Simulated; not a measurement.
**BaCd2P2: a trial structure relaxed**

Where does BaCd2P2 go from the start given, structure listed in a database for this formula (P-3m1, No. 164)?

Method: DFT PBE, scalar-relativistic, plane waves, PAW.

## 1. The starting structure

The structure is trigonal, space group P-3m1 (No. 164). Conventional cell: a = 4.437 Å, b = 4.437 Å, c = 7.615 Å, α = 90.00°, β = 90.00°, γ = 120.00°. Ba (site symmetry -3m) has 6 P at 3.28 Å in its first shell of neighbours. Around Cd (site symmetry 3m) lie 4 P at 2.68 to 2.76 Å. Around P (site symmetry 3m) lie 4 Cd at 2.68 to 2.76 Å and 3 Ba at 3.28 Å.

Structure file:

```xyz
5
Lattice="4.4372 0.0000 0.0000 -2.2186 3.8427 0.0000 0.0000 0.0000 7.6149" Properties=species:S:1:pos:R:3 pbc="T T T"
Ba    0.0000    0.0000    0.0000
Cd    2.2186    1.2809    2.8151
Cd    0.0000    2.5618    4.7997
P     2.2186    1.2809    5.5708
P     0.0000    2.5618    2.0440
```

## 2. A first look at the start

The input, input.yaml:

```yaml
crystal:
  lattice:
    - [4.4372007001, 0.0, 0.0]
    - [-2.2186003501, 3.842728528, 0.0]
    - [0.0, 0.0, 7.61485279]
  atoms:
    - { symbol: Ba, position: [0.0, 0.0, 0.0] }
    - { symbol: Cd, position: [0.66666667, 0.33333333, 0.36968804] }
    - { symbol: Cd, position: [0.33333333, 0.66666667, 0.63031196] }
    - { symbol: P, position: [0.66666667, 0.33333333, 0.73157145] }
    - { symbol: P, position: [0.33333333, 0.66666667, 0.26842855] }
basis:
  ecutwfc: 420
kpoints:
  mp_grid: { grid: [6, 6, 4] }
hamiltonian:
  xc: pbe
scf:
  occupations: { method: gaussian, width: 0.1 }
  lower_state_search: "off"
output:
  forces: true
  stress: true
  eigenvalues: true
```

On the command line:

```bash
> dft run input.yaml --threads 1 --pin off --max-ram 2560MiB --backend cpu --events-out ev --progress --plain --runs-dir out
```

Output (excerpt; [...] marks lines left out):

```text
[...]
SCF converged after 7 iterations
Free energy (F): -23972.922104 eV
[...]
E sigma→0 (E₀):  -23972.922104 eV
Fermi energy:    9.592186 eV
[...]
--- Forces (eV/Å), atoms counted from 1 ---
  atom   1  Ba     0.00000000     0.00000000     0.00000000
  atom   2  Cd     0.00000000    -0.00000000    -0.04324253
  atom   3  Cd    -0.00000000     0.00000000     0.04324253
  atom   4  P      0.00000000    -0.00000000     0.15787273
  atom   5  P     -0.00000000     0.00000000    -0.15787273
[...]
--- Stress (GPa, compression-positive) ---
        0.273742      -0.000000       0.000000
       -0.000000       0.273742      -0.000000
        0.000000      -0.000000       0.232855
  P = ⅓ Tr σ = 0.2601 GPa (2.601 kbar)
--- Band table (eV; the first three rows and the last of 24) ---
[...]
```

Run time: 7.5 s. Hardware: 1 thread of Arm Neoverse V1, shared host; peak memory 0.41 GiB.

The probe gives pressure 0.3 GPa, largest force 0.16 eV/Å, gap on this mesh 0.74 eV.

## 3. The relaxation

Edit input.yaml of step 2 so:

```diff
@@ -18,4 +18,3 @@
 scf:
-  occupations: { method: gaussian, width: 0.1 }
-  lower_state_search: "off"
+  occupations: { method: gaussian, width: 0.02 }
 output:
@@ -24 +23,6 @@
   eigenvalues: true
+relax:
+  adjacent_minimum: "off"
+  f_tol: 0.01
+  max_steps: 80
+  cell: { stress_tol: 0.05 }
```

On the command line:

```bash
> dft run input.yaml --threads 1 --pin off --max-ram 2560MiB --backend cpu --events-out ev --progress --plain --runs-dir out
```

Output (excerpt; [...] marks lines left out):

```text
Warning: RAYON_NUM_THREADS=1 ignored (pool sized by the plan → 1); use --threads N
[...]
Pseudopotentials: kind: paw
Pseudopotential: Ba, paw, valence charge 10, recommended cutoff 420 eV (normal), Ba.paw
Pseudopotential: Cd, paw, valence charge 20, recommended cutoff 420 eV (normal), Cd.paw
Pseudopotential: P, paw, valence charge 5, recommended cutoff 420 eV (normal), P.paw
Functional definition: PBE
[...]
Crystal: 5 atoms, lattice volume = 129.841 Å³
Basis set: ecut = 420 eV, 2551 PW (Γ), exchange–correlation on 60×60×108 points (8 copies of the dense FFT grid, shifted against one another)
Bands: 36, of which v1, the nominal top of the filled ones, is band 30 counted from 1 (29 counted from 0)
Symmetry: 12 space group operations
Space group: P-3m1 (ITA 164), of the structure as read, at distance tolerance 5.1e-5 Å
k-points: 24 of 144
[...]
        0.000000      -0.000000      -0.022587
  P = ⅓ Tr σ = -0.0046 GPa (-0.046 kbar)
--- Band table (eV; the first three rows and the last of 24) ---
[...]
--- Relaxed structure (3 steps of the walk, 3 accepted, 1 SCFs on fresh bases) ---
  F+E_penalty+E_count = -23972.92625270 eV   max|allowed force component| = 5.415e-3 eV/Å   (the final SCF, on the basis selected at the relaxed cell)
  cell:  # Å, volume = 130.1269 Å³
    - [4.446236927505428, 2.892627866129392e-11, -4.837897452846683e-33]
    - [-2.223118463777765, 3.850554130449707, 4.562537705330378e-33]
    - [-8.302504080044008e-33, 4.2477927851387956e-33, 7.600661336985568]
  atoms:
    - { symbol: Ba, position: [4.277875699648369e-35, 3.925973724421334e-35, -6.691824866308438e-84] }
    - { symbol: Cd, position: [0.6666666666666667, 0.3333333333333333, 0.36860375756917424] }
    - { symbol: Cd, position: [0.3333333333333333, 0.6666666666666665, 0.6313962424308258] }
    - { symbol: P, position: [0.6666666666666667, 0.3333333333333333, 0.7346013036323212] }
    - { symbol: P, position: [0.3333333333333333, 0.6666666666666665, 0.2653986963676787] }
```

Run time: 33 s. Hardware: 1 thread of Arm Neoverse V1, shared host; peak memory 0.43 GiB.

Step by step:

| step | E - E(step 1) (eV/cell) | largest force component (eV/Å) | pressure (GPa) | volume (Å³) |
| --- | --- | --- | --- | --- |
| 1 | 0.0000 | 0.1579 | 0.26 | 129.84 |
| 2 | -0.0023 | 0.0992 | -0.16 | 130.33 |
| 3 | -0.0041 | 0.0054 | 0.00 | 130.13 |
| 4 | -0.0041 | 0.0054 | 0.00 | 130.13 |

Step 1 is the start. Step 4 repeats the geometry before it on a plane-wave basis chosen anew for that cell, so its energy need not be comparable with the rows above.

|  | before | after | change |
| --- | --- | --- | --- |
| a (Å) | 4.437 | 4.446 | +0.2 % |
| b (Å) | 4.437 | 4.446 | +0.2 % |
| c (Å) | 7.615 | 7.601 | -0.2 % |
| volume (Å³/atom) | 25.97 | 26.03 | +0.2 % |
| shortest distance (Å) | 2.675 | 2.684 | +0.3 % |
| space group (0.01 Å) | P-3m1 | P-3m1 | same |

The run keeps the 12 symmetry operations of the start, so it could not have lowered the symmetry.

## 4. Results

Formation energies count from the elements, computed with the same settings in runs not shown here.

| quantity | value |
| --- | --- |
| cell | a = 4.446 Å, b = 4.446 Å, c = 7.601 Å, α = 90.00°, β = 90.00°, γ = 120.00° |
| space group | P-3m1 (No. 164) |
| volume | 26.03 Å³/atom |
| gap on the mesh | 0.75 eV |
| formation energy from the elements | -0.627 eV/atom |

What this shows: The space group stayed P-3m1, and from the first guess the volume went from 25.97 to 26.03 Å³/atom. With -0.63 eV/atom it lies under the elements, which doesn't yet make it stable against other compounds of them.

These are semilocal Kohn-Sham gaps, which aren't the measured quantity. Such gaps usually fall short of the measured ones.
